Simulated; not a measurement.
**CH₃GaO₂Se: single points with varied inputs**

How do the results and run time of CH₃GaO₂Se respond when the settings are drawn wide?

The runs use an electronic-structure code, Gaussian basis; the settings change from run to run.

## Step 1: The geometry

An earlier PBE0-D4 in a triple-zeta def2 set relaxation fixed the geometry.

SMILES `O=C(O)[Se][GaH2]`, 8 atoms, charge 0, spin multiplicity 1.

Atoms are counted from 1 here; the program's logs count them from 0.

Bond lengths: O1–C2 1.185 Å, C2–O3 1.399 Å, C2–Se4 1.895 Å, O3–H6 0.969 Å, Se4–Ga5 2.433 Å, Ga5–H7 1.560 Å, Ga5–H8 1.560 Å. Angles: O1–C2–O3 120.9°, O1–C2–Se4 131.8°, O3–C2–Se4 107.3°, C2–O3–H6 110.7°, C2–Se4–Ga5 80.4°, Se4–Ga5–H7 115.6°, Se4–Ga5–H8 115.6°, H7–Ga5–H8 127.4°.

## Step 2: B2GP-PLYP/aug-cc-pVTZ

Set apart from the defaults: the search for lower states set to full.

Input file in.yaml:

```yaml
crystal:
  periodic: [false, false, false]
  atoms:
    - {symbol: O, position_ang: [-1.980805, 0.601419, 1.451976]}
    - {symbol: C, position_ang: [-1.168675, 0.444971, 0.603286]}
    - {symbol: O, position_ang: [-0.009568, -0.300235, 0.845913]}
    - {symbol: Se, position_ang: [-1.088521, 1.044151, -1.192217]}
    - {symbol: Ga, position_ang: [1.009420, -0.182947, -1.081620]}
    - {symbol: H, position_ang: [-0.000330, -0.631203, 1.757059]}
    - {symbol: H, position_ang: [2.276393, 0.673524, -0.773484]}
    - {symbol: H, position_ang: [0.962084, -1.649669, -1.610923]}
basis:
  gaussian: {orbitals: aug-cc-pVTZ}
hamiltonian: {xc: {name: B2GP-PLYP}}
scf: {lower_state_search: full}
```

Started as:

```sh
$ dft run in.yaml --threads 4 --pin off --events-out ev --progress --plain --max-ram 10444MiB
```

What it wrote:

```text
Functional definition: B2GP-PLYP
  name "B2GP-PLYP"
  cite "Karton, Tarnopolsky, Lamère, Schatz & Martin, J. Phys. Chem. A 112, 12868 (2008) doi:10.1021/jp801805p"
  cite "Becke, Phys. Rev. A 38, 3098 (1988) doi:10.1103/PhysRevA.38.3098"
  cite "Lee, Yang & Parr, Phys. Rev. B 37, 785 (1988) doi:10.1103/PhysRevB.37.785"
  parameter a = 0.65
  parameter c = 0.36
  exchange = (1 - a)*b88_x + a*exact_x
  correlation = (1 - c)*lyp_c + c*(mp2_os + mp2_ss)
1958 factors; integrals over basis functions are off by at most 9.6e-4 eV
mean field evaluation 1: about -122863.7169 eV, gradient 4.9e1 eV
mean field evaluation 2: about -122863.8391 eV, gradient 5.0e1 eV
mean field evaluation 4: about -122867.9009 eV, gradient 6.0e0 eV
mean field evaluation 8: about -122867.9818 eV, gradient 5.9e-1 eV
mean field evaluation 16: about -122867.9834 eV, gradient 6.4e-4 eV
mean field -122867.98342570 eV, -4515.3151079841 hartree, gradient 6.6e-6 eV, S^2 0.000000; 0 other end points of the search recorded, 0 dependent functions left out
21 core orbitals not correlated: weight in the atoms' cores, before any rotation towards them, 1.000 or more for the frozen orbitals, at most 0.000 for the correlated occupied ones
reference -122867.98356788 eV, -4515.3151132092 hartree; 24, 24 occupied and 280, 280 virtual orbitals, 1958 factors
second order -32.86460689 eV of doubles, -0.00000000 eV of singles
Total energy: -122879.81482636 eV, -4515.7499039388 hartree
```

It took 20 s on 4 threads of Arm Neoverse V2, shared host; peak memory 1.5 GiB.

## Step 3: SVWN5/cc-pVDZ

Options: a grid of angular degree 23, a point charge of 2.00 e beside it.

in.yaml: that of step 2 with these lines changed.

```diff
@@ -12,4 +12,4 @@
 basis:
-  gaussian: {orbitals: aug-cc-pVTZ}
-hamiltonian: {xc: {name: B2GP-PLYP}}
-scf: {lower_state_search: full}
+  gaussian: {orbitals: cc-pVDZ, final_grid: {core_spheres: 8, valence_spheres: 7, degree: 23}, point_charges: [{charge: 2.00, position_ang: [6.867, -0.000, 0.402]}]}
+hamiltonian: {xc: {name: SVWN5}}
+output: {forces: true}
```

The command is unchanged.

What it wrote, cut to the lines that bear on the results:

```text
Functional definition: SVWN5
  name "SVWN5"
  cite "Dirac, Proc. Camb. Phil. Soc. 26, 376 (1930) doi:10.1017/S0305004100016108"
  cite "Slater, Phys. Rev. 81, 385 (1951) doi:10.1103/PhysRev.81.385"
  cite "Vosko, Wilk & Nusair, Can. J. Phys. 58, 1200 (1980) doi:10.1139/p80-159"
[...]
1386 factors; their error is unknown
[...]
mean field -122693.79061214 eV, -4508.9136401580 hartree, gradient 4.1e-5 eV, S^2 0.000000; 0 other end points of the search recorded, 0 dependent functions left out
[...]
reference -122693.79064870 eV, -4508.9136415015 hartree; 45, 45 occupied and 66, 66 virtual orbitals, 1386 factors
Total energy: -122693.79064870 eV, -4508.9136415015 hartree
Atom 0 at    -1.980805     0.601419     1.451976 Å, force    -0.452887     0.084661     0.497345 eV/Å
Atom 1 at    -1.168675     0.444971     0.603286 Å, force     0.064062     0.124574    -0.460467 eV/Å
Atom 2 at    -0.009568    -0.300235     0.845913 Å, force     0.711462     0.101122    -1.067176 eV/Å
Atom 3 at    -1.088521     1.044151    -1.192217 Å, force     0.387077    -0.090597    -0.119700 eV/Å
Atom 4 at     1.009420    -0.182947    -1.081620 Å, force    -1.064929     0.017757     0.105228 eV/Å
Atom 5 at    -0.000330    -0.631203     1.757059 Å, force    -0.149748    -0.350313     0.920776 eV/Å
Atom 6 at     2.276393     0.673524    -0.773484 Å, force     0.430945     0.104104     0.147435 eV/Å
Atom 7 at     0.962084    -1.649669    -1.610923 Å, force     0.168118    -0.025382     0.034869 eV/Å
Dipole moment:    -0.095182    -0.248784     0.185358 e Å
```

Wall time 0.65 s (4 threads of Arm Neoverse V2, shared host).

Largest force 1.287 eV/Å, dipole 1.56 D.

## Step 4: r2SCANh/STO-3G

Set apart from the defaults: coordinates scaled by 1.25, a grid of angular degree 47, D3(BJ) dispersion.

Input file in.yaml:

```yaml
crystal:
  periodic: [false, false, false]
  atoms:
    - {symbol: O, position_ang: [-2.476006, 0.751773, 1.814970]}
    - {symbol: C, position_ang: [-1.460844, 0.556214, 0.754107]}
    - {symbol: O, position_ang: [-0.011960, -0.375294, 1.057392]}
    - {symbol: Se, position_ang: [-1.360651, 1.305189, -1.490272]}
    - {symbol: Ga, position_ang: [1.261775, -0.228683, -1.352025]}
    - {symbol: H, position_ang: [-0.000412, -0.789004, 2.196323]}
    - {symbol: H, position_ang: [2.845492, 0.841905, -0.966855]}
    - {symbol: H, position_ang: [1.202605, -2.062087, -2.013654]}
basis:
  gaussian: {orbitals: STO-3G, final_grid: {core_spheres: 20, valence_spheres: 16, degree: 47}}
hamiltonian: {xc: {name: r2SCANh}, dispersion: d3bj}
```

Launched as before.

What it wrote, cut to the lines that bear on the results:

```text
Warning: the engine holds no damping parameters fitted to this dispersion correction and functional, so the run takes those fitted to r2scanh beside the three-body term, which d3bj leaves out (hamiltonian.dispersion, under Limitations)
Functional definition: r2SCANh
  name "r2SCANh"
  cite "Bursch, Neugebauer, Ehlert & Grimme, J. Chem. Phys. 156, 134105 (2022) doi:10.1063/5.0086040"
  cite "Furness, Kaplan, Ning, Perdew & Sun, J. Phys. Chem. Lett. 11, 8208 (2020) doi:10.1021/acs.jpclett.0c02405"
  cite "Furness, Kaplan, Ning, Perdew & Sun, J. Phys. Chem. Lett. 11, 9248 (2020) doi:10.1021/acs.jpclett.0c03077"
  parent r2scan
[...]
608 factors; integrals over basis functions are off by at most 3.9e-5 eV
[...]
mean field -121490.38024201 eV, -4464.6891247565 hartree, gradient 7.5e-6 eV, S^2 0.000000; 8 other end points of the search recorded, 0 dependent functions left out
reference -121490.38024813 eV, -4464.6891249813 hartree; 45, 45 occupied and 9, 9 virtual orbitals, 608 factors
Total energy: -121490.44592667 eV, -4464.6915386233 hartree
```

Run time: 9 s. Hardware: 4 threads of Arm Neoverse V2, shared host.

## Step 5: BCCD(T)/STO-3G

Options: correlated electrons set to all.

Input file in.yaml:

```yaml
crystal:
  periodic: [false, false, false]
  atoms:
    - {symbol: O, position_ang: [-1.980805, 0.601419, 1.451976]}
    - {symbol: C, position_ang: [-1.168675, 0.444971, 0.603286]}
    - {symbol: O, position_ang: [-0.009568, -0.300235, 0.845913]}
    - {symbol: Se, position_ang: [-1.088521, 1.044151, -1.192217]}
    - {symbol: Ga, position_ang: [1.009420, -0.182947, -1.081620]}
    - {symbol: H, position_ang: [-0.000330, -0.631203, 1.757059]}
    - {symbol: H, position_ang: [2.276393, 0.673524, -0.773484]}
    - {symbol: H, position_ang: [0.962084, -1.649669, -1.610923]}
basis:
  gaussian: {orbitals: STO-3G}
hamiltonian: {xc: {name: HF}}
correlation: {method: bccd_t, electrons: all}
```

Same command.

What it wrote, cut to the lines that bear on the results:

```text
Functional definition: HF
  name "HF"
  cite "Fock, Z. Phys. 61, 126 (1930) doi:10.1007/BF01340294"
  parent pbe
[...]
627 factors; integrals over basis functions are off by at most 5.3e-5 eV
[...]
mean field -121398.61306345 eV, -4461.3167431464 hartree, gradient 2.9e-6 eV, S^2 0.000000; 0 other end points of the search recorded, 0 dependent functions left out
reference -121398.61306345 eV, -4461.3167431464 hartree; 45, 45 occupied and 9, 9 virtual orbitals, 627 factors
second order -6.09981937 eV of doubles, -0.00000000 eV of singles
cycle   1  -6.46869589 eV  change   -3.7e-1 eV  update   1.4e-1
[...]
cycle  38  -7.20897597 eV  change   -1.0e-4 eV  update   3.6e-5
perturbative correction -0.61525082 eV, -0.0226100505 hartree
Total energy: -121406.43729024 eV, -4461.6042781773 hartree
```

It took 7.5 s on 4 threads of Arm Neoverse V2, shared host; peak memory 0.28 GiB.

## Step 6: B97/def2-TZVPP

Set apart from the defaults: charge +1, multiplicity 2, density fitting with def2-universal-jkfit, the search for lower states set to full.

in.yaml: that of step 5 with these lines changed.

```diff
@@ -12,4 +12,7 @@
 basis:
-  gaussian: {orbitals: STO-3G}
-hamiltonian: {xc: {name: HF}}
-correlation: {method: bccd_t, electrons: all}
+  gaussian: {orbitals: def2-TZVPP, fitting: {mean_field: def2-universal-jkfit}}
+total_charge: 1
+magnetization: {spin_polarized: true, initial_magnetization: 1}
+hamiltonian: {xc: {name: B97}}
+scf: {lower_state_search: full}
+output: {forces: true}
```

The command is unchanged.

What it wrote, cut to the lines that bear on the results:

```text
Functional definition: B97
  name "B97"
  cite "Becke, J. Chem. Phys. 107, 8554 (1997) doi:10.1063/1.475007"
[...]
      + integral(e_c_pw_opposite_spin*poly(b97_u_opposite, cos0, cos1, cos2))
815 factors; integrals over basis functions are off by at most 1.1e0 eV
[...]
mean field -122894.11986112 eV, -4516.2756042699 hartree, gradient 5.5e-5 eV, S^2 0.756291; 5 other end points of the search recorded, 0 dependent functions left out
[...]
reference -122894.11988714 eV, -4516.2756052260 hartree; 45, 44 occupied and 186, 187 virtual orbitals, 815 factors
Total energy: -122894.11988714 eV, -4516.2756052260 hartree
Atom 0 at    -1.980805     0.601419     1.451976 Å, force     0.006816     0.307283    -0.864834 eV/Å
Atom 1 at    -1.168675     0.444971     0.603286 Å, force     0.096286    -0.997809     2.622638 eV/Å
Atom 2 at    -0.009568    -0.300235     0.845913 Å, force    -0.378447     0.395678    -0.503102 eV/Å
Atom 3 at    -1.088521     1.044151    -1.192217 Å, force    -0.476516     0.732465    -1.288470 eV/Å
Atom 4 at     1.009420    -0.182947    -1.081620 Å, force     1.051901    -0.575702    -0.052875 eV/Å
Atom 5 at    -0.000330    -0.631203     1.757059 Å, force     0.096584    -0.126416     0.198218 eV/Å
Atom 6 at     2.276393     0.673524    -0.773484 Å, force    -0.169088     0.183621    -0.037567 eV/Å
Atom 7 at     0.962084    -1.649669    -1.610923 Å, force    -0.227536     0.080880    -0.074008 eV/Å
Dipole moment:     0.289183    -0.178746     0.041529 e Å
```

Wall time 48 s (4 threads of Arm Neoverse V2, shared host); peak memory 1.3 GiB.

Largest force 2.808 eV/Å, ⟨S²⟩ 0.756.

## Step 7: SVWN5/6-31G

Set apart from the defaults: coordinates scaled by 0.92, the search for lower states set to light.

Input file in.yaml:

```yaml
crystal:
  periodic: [false, false, false]
  atoms:
    - {symbol: O, position_ang: [-1.822340, 0.553305, 1.335818]}
    - {symbol: C, position_ang: [-1.075181, 0.409373, 0.555023]}
    - {symbol: O, position_ang: [-0.008802, -0.276216, 0.778240]}
    - {symbol: Se, position_ang: [-1.001439, 0.960619, -1.096840]}
    - {symbol: Ga, position_ang: [0.928667, -0.168311, -0.995090]}
    - {symbol: H, position_ang: [-0.000303, -0.580707, 1.616494]}
    - {symbol: H, position_ang: [2.094282, 0.619642, -0.711605]}
    - {symbol: H, position_ang: [0.885117, -1.517696, -1.482049]}
basis:
  gaussian: {orbitals: 6-31G}
hamiltonian: {xc: {name: SVWN5}}
scf: {lower_state_search: light}
```

Same command.

What it wrote:

```text
Functional definition: SVWN5
  name "SVWN5"
  cite "Dirac, Proc. Camb. Phil. Soc. 26, 376 (1930) doi:10.1017/S0305004100016108"
  cite "Slater, Phys. Rev. 81, 385 (1951) doi:10.1103/PhysRev.81.385"
  cite "Vosko, Wilk & Nusair, Can. J. Phys. 58, 1200 (1980) doi:10.1139/p80-159"
  exchange = slater_x
  correlation = vwn5_c
1195 factors; their error is unknown
mean field evaluation 1: about -122664.7233 eV, gradient 6.3e1 eV
mean field evaluation 2: about -122633.3660 eV, gradient 1.4e2 eV
mean field evaluation 4: about -122671.0218 eV, gradient 1.2e1 eV
mean field evaluation 8: about -122671.2768 eV, gradient 3.2e-1 eV
mean field evaluation 16: about -122671.2008 eV, gradient 7.6e-5 eV
mean field -122671.20084601 eV, -4508.0834815647 hartree, gradient 7.7e-5 eV, S^2 0.000000; 0 other end points of the search recorded, 0 dependent functions left out
reference -122671.20089045 eV, -4508.0834831975 hartree; 45, 45 occupied and 46, 46 virtual orbitals, 1195 factors
Total energy: -122671.20089045 eV, -4508.0834831975 hartree
```

It took 0.55 s on 4 threads of Arm Neoverse V2, shared host.

## Step 8: PBE-QIDH/cc-pVTZ

This run has multiplicity 3, a grid of angular degree 11, relativity set to none.

Input file in.yaml:

```yaml
crystal:
  periodic: [false, false, false]
  atoms:
    - {symbol: O, position_ang: [-1.980805, 0.601419, 1.451976]}
    - {symbol: C, position_ang: [-1.168675, 0.444971, 0.603286]}
    - {symbol: O, position_ang: [-0.009568, -0.300235, 0.845913]}
    - {symbol: Se, position_ang: [-1.088521, 1.044151, -1.192217]}
    - {symbol: Ga, position_ang: [1.009420, -0.182947, -1.081620]}
    - {symbol: H, position_ang: [-0.000330, -0.631203, 1.757059]}
    - {symbol: H, position_ang: [2.276393, 0.673524, -0.773484]}
    - {symbol: H, position_ang: [0.962084, -1.649669, -1.610923]}
basis:
  gaussian: {orbitals: cc-pVTZ, final_grid: {core_spheres: 5, valence_spheres: 4, degree: 11}}
magnetization: {spin_polarized: true, initial_magnetization: 2}
hamiltonian: {xc: {name: PBE-QIDH}, pseudopotentials: {relativity: none}}
output: {forces: true}
```

Same command.

What it wrote, cut to the lines that bear on the results:

```text
Functional definition: PBE-QIDH
  name "PBE-QIDH"
  cite "Brémond, Sancho-García, Pérez-Jiménez & Adamo, J. Chem. Phys. 141, 031101 (2014) doi:10.1063/1.4890314"
  cite "Perdew, Burke & Ernzerhof, Phys. Rev. Lett. 77, 3865 (1996) doi:10.1103/PhysRevLett.77.3865"
[...]
1353 factors; integrals over basis functions are off by at most 1.4e-3 eV
[...]
mean field -122857.65859462 eV, -4514.9356774404 hartree, gradient 4.8e-6 eV, S^2 2.012805; 10 other end points of the search recorded, 0 dependent functions left out
21 core orbitals not correlated: weight in the atoms' cores, before any rotation towards them, 1.000 or more for the frozen orbitals, at most 0.000 for the correlated occupied ones
reference -122857.65861008 eV, -4514.9356780084 hartree; 25, 23 occupied and 172, 174 virtual orbitals, 1353 factors
second order -30.59801040 eV of doubles, -0.00000000 eV of singles
[...]
Total energy: -122867.85794688 eV, -4515.3104967223 hartree
Atom 0 at    -1.980805     0.601419     1.451976 Å, force    -0.268729     0.045133     0.311797 eV/Å
Atom 1 at    -1.168675     0.444971     0.603286 Å, force    -0.131839    -1.631754     4.724817 eV/Å
Atom 2 at    -0.009568    -0.300235     0.845913 Å, force     0.099494    -0.390428     0.940021 eV/Å
Atom 3 at    -1.088521     1.044151    -1.192217 Å, force     0.337330     1.733727    -5.353834 eV/Å
Atom 4 at     1.009420    -0.182947    -1.081620 Å, force     0.182402    -0.086544    -0.046917 eV/Å
Atom 5 at    -0.000330    -0.631203     1.757059 Å, force     0.009581     0.127528    -0.373337 eV/Å
Atom 6 at     2.276393     0.673524    -0.773484 Å, force    -0.182120    -0.019268    -0.144798 eV/Å
Atom 7 at     0.962084    -1.649669    -1.610923 Å, force    -0.046118     0.221606    -0.057749 eV/Å
Dipole moment:     0.294886    -0.274516     0.298918 e Å
```

Run time: 74 s. Hardware: 4 threads of Arm Neoverse V2, shared host; peak memory 1.1 GiB.

Largest force 5.638 eV/Å, dipole 2.41 D, ⟨S²⟩ 2.013.

## Step 9: PBEsol/cc-pVDZ

This run has unrestricted orbitals.

in.yaml: that of step 8 with these lines changed.

```diff
@@ -12,5 +12,4 @@
 basis:
-  gaussian: {orbitals: cc-pVTZ, final_grid: {core_spheres: 5, valence_spheres: 4, degree: 11}}
-magnetization: {spin_polarized: true, initial_magnetization: 2}
-hamiltonian: {xc: {name: PBE-QIDH}, pseudopotentials: {relativity: none}}
-output: {forces: true}
+  gaussian: {orbitals: cc-pVDZ}
+magnetization: {spin_polarized: true, initial_magnetization: 0}
+hamiltonian: {xc: {name: PBEsol}}
```

Same command.

What it wrote:

```text
Functional definition: PBEsol
  name "PBEsol"
  cite "Perdew et al., Phys. Rev. Lett. 100, 136406 (2008) doi:10.1103/PhysRevLett.100.136406"
  cite "Perdew, Burke & Ernzerhof, Phys. Rev. Lett. 77, 3865 (1996) doi:10.1103/PhysRevLett.77.3865"
  parent pbesol
  exchange = pbesol_x
  correlation = pbesol_c
1386 factors; their error is unknown
mean field evaluation 1: about -122777.3666 eV, gradient 3.9e1 eV
mean field evaluation 2: about -122730.8448 eV, gradient 1.0e2 eV
mean field evaluation 4: about -122782.6261 eV, gradient 1.2e1 eV
mean field evaluation 8: about -122783.1388 eV, gradient 1.0e-1 eV
mean field evaluation 16: about -122783.0903 eV, gradient 2.4e-5 eV
mean field -122783.09031779 eV, -4512.1953438110 hartree, gradient 2.4e-5 eV, S^2 0.000000; 0 other end points of the search recorded, 0 dependent functions left out
reference -122783.09035508 eV, -4512.1953451812 hartree; 45, 45 occupied and 66, 66 virtual orbitals, 1386 factors
Total energy: -122783.09035508 eV, -4512.1953451812 hartree
```

It took 2.1 s on 4 threads of Arm Neoverse V2, shared host.

⟨S²⟩ 0.000.

## Step 10: SVWN5/def2-TZVPD

Options: coordinates scaled by 1.25, high accuracy.

Input file in.yaml:

```yaml
crystal:
  periodic: [false, false, false]
  atoms:
    - {symbol: O, position_ang: [-2.476006, 0.751773, 1.814970]}
    - {symbol: C, position_ang: [-1.460844, 0.556214, 0.754107]}
    - {symbol: O, position_ang: [-0.011960, -0.375294, 1.057392]}
    - {symbol: Se, position_ang: [-1.360651, 1.305189, -1.490272]}
    - {symbol: Ga, position_ang: [1.261775, -0.228683, -1.352025]}
    - {symbol: H, position_ang: [-0.000412, -0.789004, 2.196323]}
    - {symbol: H, position_ang: [2.845492, 0.841905, -0.966855]}
    - {symbol: H, position_ang: [1.202605, -2.062087, -2.013654]}
basis:
  gaussian: {orbitals: def2-TZVPD}
hamiltonian: {xc: {name: SVWN5}}
accuracy: high
output: {forces: true}
```

The command is unchanged.

What it wrote, cut to the lines that bear on the results:

```text
Functional definition: SVWN5
  name "SVWN5"
  cite "Dirac, Proc. Camb. Phil. Soc. 26, 376 (1930) doi:10.1017/S0305004100016108"
  cite "Slater, Phys. Rev. 81, 385 (1951) doi:10.1103/PhysRev.81.385"
  cite "Vosko, Wilk & Nusair, Can. J. Phys. 58, 1200 (1980) doi:10.1139/p80-159"
[...]
4129 factors; integrals over basis functions are off by at most 5.9e-9 eV
[...]
mean field -122689.70476851 eV, -4508.7634881740 hartree, gradient 7.6e-8 eV, S^2 0.000000; 0 other end points of the search recorded, 0 dependent functions left out
[...]
reference -122689.70477503 eV, -4508.7634884135 hartree; 45, 45 occupied and 210, 210 virtual orbitals, 4129 factors
Total energy: -122689.70477503 eV, -4508.7634884135 hartree
Atom 0 at    -2.476006     0.751773     1.814970 Å, force     7.735378    -1.570953    -7.858469 eV/Å
Atom 1 at    -1.460844     0.556214     0.754107 Å, force    -3.915848     0.220414     5.582407 eV/Å
Atom 2 at    -0.011960    -0.375294     1.057392 Å, force    -2.957893     0.630421     2.941642 eV/Å
Atom 3 at    -1.360651     1.305189    -1.490272 Å, force     1.474667    -2.075986     3.457077 eV/Å
Atom 4 at     1.261775    -0.228683    -1.352025 Å, force     0.095309    -0.124377     0.198798 eV/Å
Atom 5 at    -0.000412    -0.789004     2.196323 Å, force    -0.441037     1.939475    -4.723618 eV/Å
Atom 6 at     2.845492     0.841905    -0.966855 Å, force    -1.990332    -1.268415    -0.433032 eV/Å
Atom 7 at     1.202605    -2.062087    -2.013654 Å, force    -0.000245     2.249421     0.835195 eV/Å
Dipole moment:     0.769241    -0.332519    -0.286441 e Å
```

It took 17 s on 4 threads of Arm Neoverse V2, shared host; peak memory 1.6 GiB.

Largest force 11.138 eV/Å, dipole 4.25 D.

## Step 11: All runs side by side

```
                level  charge  multiplicity               geometry  functions  energy (eV)    time
B2GP-PLYP/aug-cc-pVTZ       0             1                relaxed        325  -122879.815    20 s
        SVWN5/cc-pVDZ       0             1  relaxed, point charge        111  -122693.791  0.65 s
       r2SCANh/STO-3G       0             1                 scaled         54  -121490.446     9 s
       BCCD(T)/STO-3G       0             1                relaxed         54  -121406.437   7.5 s
       B97/def2-TZVPP       1             2                relaxed        231  -122894.120    48 s
          SVWN5/6-31G       0             1                 scaled         91  -122671.201  0.55 s
     PBE-QIDH/cc-pVTZ       0             3                relaxed        218  -122867.858    74 s
       PBEsol/cc-pVDZ       0             1                relaxed        111  -122783.090   2.1 s
     SVWN5/def2-TZVPD       0             1                 scaled        255  -122689.705    17 s
```

## Step 12: Outcome

```
                                         quantity                   value
                                             runs                       9
                                         quickest     SVWN5/6-31G, 0.55 s
                                          slowest  PBE-QIDH/cc-pVTZ, 74 s
spread of total energies, same state and geometry               1473.4 eV
```

**Reading.** Run time spans a factor of 135, from SVWN5/6-31G to PBE-QIDH/cc-pVTZ. The jobs differ in tasks and options as well as level. The totals spread over 1473 eV; they can't be compared across methods or bases.
